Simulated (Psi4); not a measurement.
# NaBr (SMILES [Na][Br]), step by step

Wanted: a structure relaxation (PBE0-D4/def2-SVP), then vibrational wavenumbers, then a single-point energy (MP2/def2-TZVPP), then the vertical excitations (TDA-PBE0/def2-SVP) of NaBr. 

The results are computed with Psi4 1.11.

**Experimental background.**

Huber and Herzberg, Constants of Diatomic Molecules quotes, for the gas: bond length 2.50204 Å; harmonic wavenumber 302.1 cm⁻¹.

How close the calculation comes is told below.

### 1 The system as given

The species is NaBr (2 atoms), meant as a singlet with charge 0. As SMILES, `[Na][Br]`. All atoms were displaced at random from a relaxed shape. The run starts from this shape.

Bond lengths: Na1–Br2 2.529 Å.

### 2 A geometry optimisation at PBE0-D4/def2-SVP (density fitting) (run 1)

Input file job.inp:

```
memory 1600 MB

molecule {
  0 1
  Na
  Br 1 R2

  R2 = 2.528587
  symmetry c1
}

set {
  basis def2-SVP
  reference rks
  geom_maxiter 60
}

result = optimize("pbe0-d4")
print_variables()
```

Command:

```
$ psi4 job.inp job.out -n 1
```

job.out, shortened:

```text
[...]
  Running in c1 symmetry.
[...]
  Nuclear repulsion =   80.571966124934605
[...]
  Multiplicity = 1
[...]
  Nalpha       = 23
  Nbeta        = 23
[...]
    Number of basis functions: 47
[...]
   @DF-RKS iter   1: -2735.35095144333536   -1.34205e+00   3.01050e-02 ADIIS/DIIS
[...]
   @DF-RKS iter   6: -2735.75056123688182    0.00000e+00   7.08518e-09 DIIS
[...]
    Orbital Energies [Eh]
    ---------------------
    Doubly Occupied:
       1A   -483.083198     2A    -62.516354     3A    -56.304416
       4A    -56.303811     5A    -56.303811     6A    -38.600506
       7A     -8.660965     8A     -6.468937     9A     -6.466366
      10A     -6.466366    11A     -2.555556    12A     -2.554787
      13A     -2.554787    14A     -2.552764    15A     -2.552703
      16A     -2.297286    17A     -1.210280    18A     -1.210280
      19A     -1.209049    20A     -0.667481    21A     -0.240626
      22A     -0.220566    23A     -0.220566
[...]
  @DF-RKS Final Energy: -2735.75056123688182
   => Energetics <=
    Nuclear Repulsion Energy =             81.4634676594111653
    One-Electron Energy =               -3976.3195811963259985
    Two-Electron Energy =                1238.6582033545857939
    DFT Exchange-Correlation Energy =     -79.5520776727994701
    Empirical Dispersion Energy =          -0.0005733817533830
    VV10 Nonlocal Energy =                  0.0000000000000000
    Total Energy =                      -2735.7505612368818220
[...]
 Multipole Moments:
 ------------------------------------------------------------------------------------
     Multipole            Electronic (a.u.)      Nuclear  (a.u.)        Total (a.u.)
 ------------------------------------------------------------------------------------
 L = 1.  Multiply by 2.5417464519 to convert [e a0] to [Debye]
 Dipole X            :          0.0000000            0.0000000            0.0000000
 Dipole Y            :         -0.0000000            0.0000000           -0.0000000
 Dipole Z            :         -0.4485903           -2.9429828           -3.3915731
 Magnitude           :                                                    3.3915731
[...]
  -Total Gradient:
     Atom            X                  Y                   Z
    ------   -----------------  -----------------  -----------------
       1        0.000000000000    -0.000000000000     0.000005345294
       2        0.000000000001    -0.000000000000    -0.000088080900
[...]
    Final optimized geometry and variables:
    Molecular point group: c1
    Full point group: C_inf_v
    Geometry (in Angstrom), charge = 0, multiplicity = 1:
    NA
    BR            1          R2
    R2        =    2.5009152196
  Variable Map:
  ----------------------------------------------------------------------------
  "CURRENT ENERGY"                                  =>   -2735.750561236882
  "CURRENT REFERENCE ENERGY"                        =>   -2735.750561236882
  "DD SOLVATION ENERGY"                             =>       0.000000000000
  "DFT FUNCTIONAL TOTAL ENERGY"                     =>   -2735.749987855128
[...]
```

On the terminal:

```text
Optimizer: Optimization complete!
```

Run time: 13 s. Hardware: 1 thread of Intel Xeon Platinum 8259CL at 2.50GHz (Skylake/Cascade Lake), shared host; peak memory 0.29 GiB.

Steps, from the record of the run:

```tsv
step	energy from the first frame kept (eV)	largest force (eV/Å)
0	0.0000	0.1586
1	-0.0019	0.0552
2	-0.0022	0.0045
```

After the run. Bond lengths: Na1–Br2 2.501 Å.

### 3 The harmonic vibrations at PBE0-D4/def2-SVP (density fitting) (run 2)

Input file input.inp:

```
memory 1.6 GB

molecule mol {
  Na     1.96258829    -0.74810856     1.02486084
  Br    -2.04359329     0.77174903    -0.96914037
  units bohr
}

set basis def2-SVP
set t 298.15
set rotational_symmetry_number 1

e = freq("pbe0-d4")
```

Command:

```
$ psi4 -n 1 input.inp input.out
```

input.out, shortened:

```text
[...]
  Running in c2v symmetry.
[...]
  Nuclear repulsion =   81.463469382120365
[...]
  Multiplicity = 1
[...]
  Nalpha       = 23
  Nbeta        = 23
[...]
    Number of basis functions: 47
[...]
   @DF-RKS iter   1: -2735.35133565473780   -1.33821e+00   5.18451e-02 DIIS/ADIIS
[...]
  Running in cs symmetry.
[...]
   @DF-RKS iter   9: -2735.75056123582408   -1.36424e-11   4.64895e-09 DIIS
[...]
  @DF-RKS Final Energy: -2735.75056123582408
   => Energetics <=
    Nuclear Repulsion Energy =             81.4634668213335118
    One-Electron Energy =               -3976.3195769823410046
    Two-Electron Energy =                1238.6581999068575897
    DFT Exchange-Correlation Energy =     -79.5520775999207643
    Empirical Dispersion Energy =          -0.0005733817531922
    VV10 Nonlocal Energy =                  0.0000000000000000
    Total Energy =                      -2735.7505612358240796
[...]
 Multipole Moments:
 ------------------------------------------------------------------------------------
     Multipole            Electronic (a.u.)      Nuclear  (a.u.)        Total (a.u.)
 ------------------------------------------------------------------------------------
 L = 1.  Multiply by 2.5417464519 to convert [e a0] to [Debye]
 Dipole X            :          0.0000000            0.0000000            0.0000000
 Dipole Y            :         -0.0001125           -0.0007379           -0.0008504
 Dipole Z            :          0.4485904            2.9429827            3.3915731
 Magnitude           :                                                    3.3915732
[...]
  -Total Gradient:
     Atom            X                  Y                   Z
    ------   -----------------  -----------------  -----------------
       1        0.000000000000     0.000000001339    -0.000005338731
       2        0.000000000000    -0.000000022083     0.000088074482
[...]
  ==> Harmonic Vibrational Analysis <==
[...]
  Freq [cm^-1]                 302.8664
[...]
  IR activ [km/mol]            31.3496
[...]
  Total E_0, Enthalpy at 0 [K]                                                        -2735.74987125 [Eh]
[...]
  Total H, Enthalpy at  298.15 [K]                                                    -2735.74615003 [Eh]
[...]
  Total G, Gibbs energy at  298.15 [K]                                                -2735.77347657 [Eh]
[...]
```

On the terminal:

```text
Warning: used thermodynamics relations inappropriate for low-frequency modes: ['302.8664']
```

It took 20 s on 1 thread of Intel Xeon Platinum 8259CL at 2.50GHz (Skylake/Cascade Lake), shared host; peak memory 0.32 GiB.

### 4 A single-point energy at MP2/def2-TZVPP (density fitting, density fitting for correlation) (run 3)

Input file brna.dat:

```
memory 1600 MB

molecule geom {
  Na     1.038557    -0.395882     0.542333
  Br    -1.081423     0.408392    -0.512847
  units angstrom
}

set basis def2-TZVPP
set num_frozen_docc 10

energy("mp2")
print_variables()
```

Command:

```
$ psi4 -i brna.dat -o brna.out -n 1
```

brna.out, shortened:

```text
[...]
  Running in c2v symmetry.
[...]
  Nuclear repulsion =   81.463469193548789
[...]
  Multiplicity = 1
[...]
  Nalpha       = 23
  Nbeta        = 23
[...]
    Number of basis functions: 80
[...]
   @DF-RHF iter   1: -2734.05556821517257   -1.84355e+00   2.86585e-02 ADIIS/DIIS
[...]
   @DF-RHF iter  10: -2734.35302225469013   -9.09495e-12   6.32503e-09 DIIS
[...]
    Orbital Energies [Eh]
    ---------------------
    Doubly Occupied:
       1A1  -489.906184     2A1   -65.049163     3A1   -58.403585
       1B1   -58.403517     1B2   -58.403517     4A1   -40.508123
       5A1    -9.722376     6A1    -7.330800     2B1    -7.330020
       2B2    -7.330020     7A1    -3.071628     3B1    -3.071275
       3B2    -3.071275     8A1    -3.070472     1A2    -3.070472
       9A1    -2.829779    10A1    -1.552587     4B2    -1.552372
       4B1    -1.552372    11A1    -0.882984    12A1    -0.349002
       5B2    -0.330516     5B1    -0.330516
[...]
  @DF-RHF Final Energy: -2734.35302225469013
   => Energetics <=
    Nuclear Repulsion Energy =             81.4634691935487893
    One-Electron Energy =               -3977.3878758515188565
    Two-Electron Energy =                1161.5713844032798079
    Total Energy =                      -2734.3530222546901314
[...]
 Multipole Moments:
 ------------------------------------------------------------------------------------
     Multipole            Electronic (a.u.)      Nuclear  (a.u.)        Total (a.u.)
 ------------------------------------------------------------------------------------
 L = 1.  Multiply by 2.5417464519 to convert [e a0] to [Debye]
 Dipole X            :          0.0000000           -0.0000000           -0.0000000
 Dipole Y            :          0.0000000            0.0000000            0.0000000
 Dipole Z            :          0.7432170            2.9429828            3.6861997
 Magnitude           :                                                    3.6861997
[...]
```

Run time: 4.8 s. Hardware: 1 thread of Intel Xeon Platinum 8259CL at 2.50GHz (Skylake/Cascade Lake), shared host; peak memory 0.24 GiB.

(Continued in part 2 of 2.)
